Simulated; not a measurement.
# CuI (P6_3mc): cell relaxations under several functionals, by script

Aim: cell relaxations under several functionals, for CuI (P6_3mc), run from a script.

All numbers are computed with the Python package of the program. The levels of theory stand in the script.

## 1. Starting point

It takes space group P6_3mc (No. 186, hexagonal). Conventional cell: a = 4.310 Å, b = 4.310 Å, c = 7.090 Å, α = 90.00°, β = 90.00°, γ = 120.00°. Cu (site symmetry 3m) has 4 I at 2.62 to 2.73 Å as nearest neighbours. Around I (site symmetry 3m) lie 4 Cu at 2.62 to 2.73 Å.

No structure file is read: the coordinates are typed or built in the script.

## 2. Script

lattice_cui.py

```python
"""Relaxed cell of CuI under several functionals."""

import warnings

import dft
import numpy as np

def edges_and_angles(cell):
    cell = np.asarray(cell)
    a, b, c = np.linalg.norm(cell, axis=1)
    cosines = cell[1] @ cell[2] / (b * c), cell[0] @ cell[2] / (a * c), cell[0] @ cell[1] / (a * b)
    return (a, b, c, *np.degrees(np.arccos(cosines)))


def main() -> None:
    warnings.simplefilter("ignore", dft.DeckWarning)

    system = (
        dft.Lattice.of((4.31, 0.0, 0.0), (-2.155, 3.732569, 0.0), (0.0, 0.0, 7.09))
        .atom("Cu", (1 / 3, 2 / 3, 0.0))
        .atom("Cu", (2 / 3, 1 / 3, 0.5))
        .atom("I", (1 / 3, 2 / 3, 0.385))
        .atom("I", (2 / 3, 1 / 3, 0.885))
    )

    job = (
        system.calculation()
        .basis(510)
        .kpoints(6, 6, 4)
        .occupations("fixed")
        .relax(cell=True)
    )

    levels = [("pbesol", "d3bj"), ("pbesol", "none"), ("lda", "none")]
    print("level            a       b       c    alpha   beta  gamma  V/atom  steps")
    for name, dispersion in levels:
        seen = []
        run = job.functional(name, dispersion=dispersion).session().plan()
        done = run.execute(on_event=lambda e: seen.append(e) if e["event"] == "relax_step" else None)
        cell = done.lattice.cell_ang
        label = name if dispersion == "none" else f"{name}+{dispersion}"
        print("{:13s} {:7.4f} {:7.4f} {:7.4f} {:6.2f} {:6.2f} {:6.2f}".format(label, *edges_and_angles(cell)), f"{abs(np.linalg.det(cell)) / len(done.lattice.sites):7.3f} {len(seen):5d}")


if __name__ == "__main__":
    main()
```

## 3. Launch

The run is started by

```console
python lattice_cui.py
```

The program printed:

```text
level            a       b       c    alpha   beta  gamma  V/atom  steps
pbesol+d3bj    4.1280  4.1280  6.8148  90.00  90.00 120.00  25.142     6
pbesol         4.1891  4.1891  6.8950  90.00  90.00 120.00  26.197     5
lda            4.1307  4.1307  6.8131  90.00  90.00 120.00  25.169     5
```

It took 2.7 min on 1 thread of Arm Neoverse V2, shared host; peak memory 0.51 GiB.

## 4. The runs side by side

From the records of these 3 runs:

| run | functional | dispersion | energy (eV/atom) | final volume (Å³/atom) | pressure (GPa) | gap on the mesh (eV) | SCF cycles in all | CPU time (s) |
| --- | --- | --- | --- | --- | --- | --- | --- | --- |
| 1 | pbesol | d3bj | -7010.9904 | 25.14 | -0.01 | 1.34 | 40 | 58 |
| 2 | pbesol | none | -7010.6443 | 26.20 | -0.01 | 1.22 | 35 | 51 |
| 3 | lda | none | -6955.8988 | 25.17 | 0.00 | 1.27 | 35 | 50 |

Totals under unlike functionals or potentials can't be compared directly.

## 5. How the relaxation of run 1 went

The steps of the relaxation:

```csv
step,E - E(step 1) (eV/cell),largest force component (eV/Å),pressure (GPa),volume (Å³)
1,0.0000,0.1278,-4.95,114.06
2,-0.2529,0.0669,0.26,100.17
3,-0.2558,0.0380,0.00,100.61
4,-0.2564,0.0087,0.04,100.49
5,-0.2564,0.0001,0.00,100.57
6,-0.2556,0.0001,-0.01,100.57
```

Step 1 is the start. Step 6 repeats the geometry before it on a plane-wave basis chosen anew for that cell, so its energy need not be comparable with the rows above.

|  | before | after | change |
| --- | --- | --- | --- |
| a (Å) | 4.310 | 4.128 | -4.2 % |
| b (Å) | 4.310 | 4.128 | -4.2 % |
| c (Å) | 7.090 | 6.815 | -3.9 % |
| volume (Å³/atom) | 28.51 | 25.14 | -11.8 % |
| shortest distance (Å) | 2.619 | 2.533 | -3.3 % |
| space group (0.01 Å) | P6_3mc | P6_3mc | same |

Forces and stress were held to the start's 12 operations: a distortion of lower symmetry was not tested.

## 6. The relaxation of run 3, step by step

The steps of the relaxation:

| step | E - E(step 1) (eV/cell) | largest force component (eV/Å) | pressure (GPa) | volume (Å³) |
| --- | --- | --- | --- | --- |
| 1 | 0.0000 | 0.1102 | -4.96 | 114.06 |
| 2 | -0.2478 | 0.0802 | 0.49 | 99.92 |
| 3 | -0.2514 | 0.0454 | -0.05 | 100.82 |
| 4 | -0.2520 | 0.0014 | 0.01 | 100.68 |
| 5 | -0.2516 | 0.0014 | 0.00 | 100.68 |

Step 1 is the start. Step 5 repeats the geometry before it on a plane-wave basis chosen anew for that cell, so its energy need not be comparable with the rows above.

|  | before | after | change |
| --- | --- | --- | --- |
| a (Å) | 4.310 | 4.131 | -4.2 % |
| b (Å) | 4.310 | 4.131 | -4.2 % |
| c (Å) | 7.090 | 6.813 | -3.9 % |
| volume (Å³/atom) | 28.51 | 25.17 | -11.7 % |
| shortest distance (Å) | 2.619 | 2.534 | -3.2 % |
| space group (0.01 Å) | P6_3mc | P6_3mc | same |

Forces and stress were held to the start's 12 operations: a distortion of lower symmetry was not tested.

## 7. Outcome

| quantity | value |
| --- | --- |
| runs compared | 3 |
| relaxed volume | 25.14 (pbesol d3bj) to 26.20 Å³/atom (pbesol) |
| gap on the mesh | 1.22 (run 2) to 1.34 eV (run 1) |

What this shows: From smallest to largest: PBEsol+D3BJ (25.14 Å³ an atom, -11.8 % against the start), LDA (25.17 Å³ an atom, -11.7 % against the start) and PBEsol (26.20 Å³ an atom, -8.1 % against the start). The spread is 4.2 % in volume. In run 1, the volume shrank by 11.8 % over 4 moves, and the space group stayed P6_3mc. In run 3, the volume shrank by 11.7 % over 3 moves, and the space group stayed P6_3mc. 
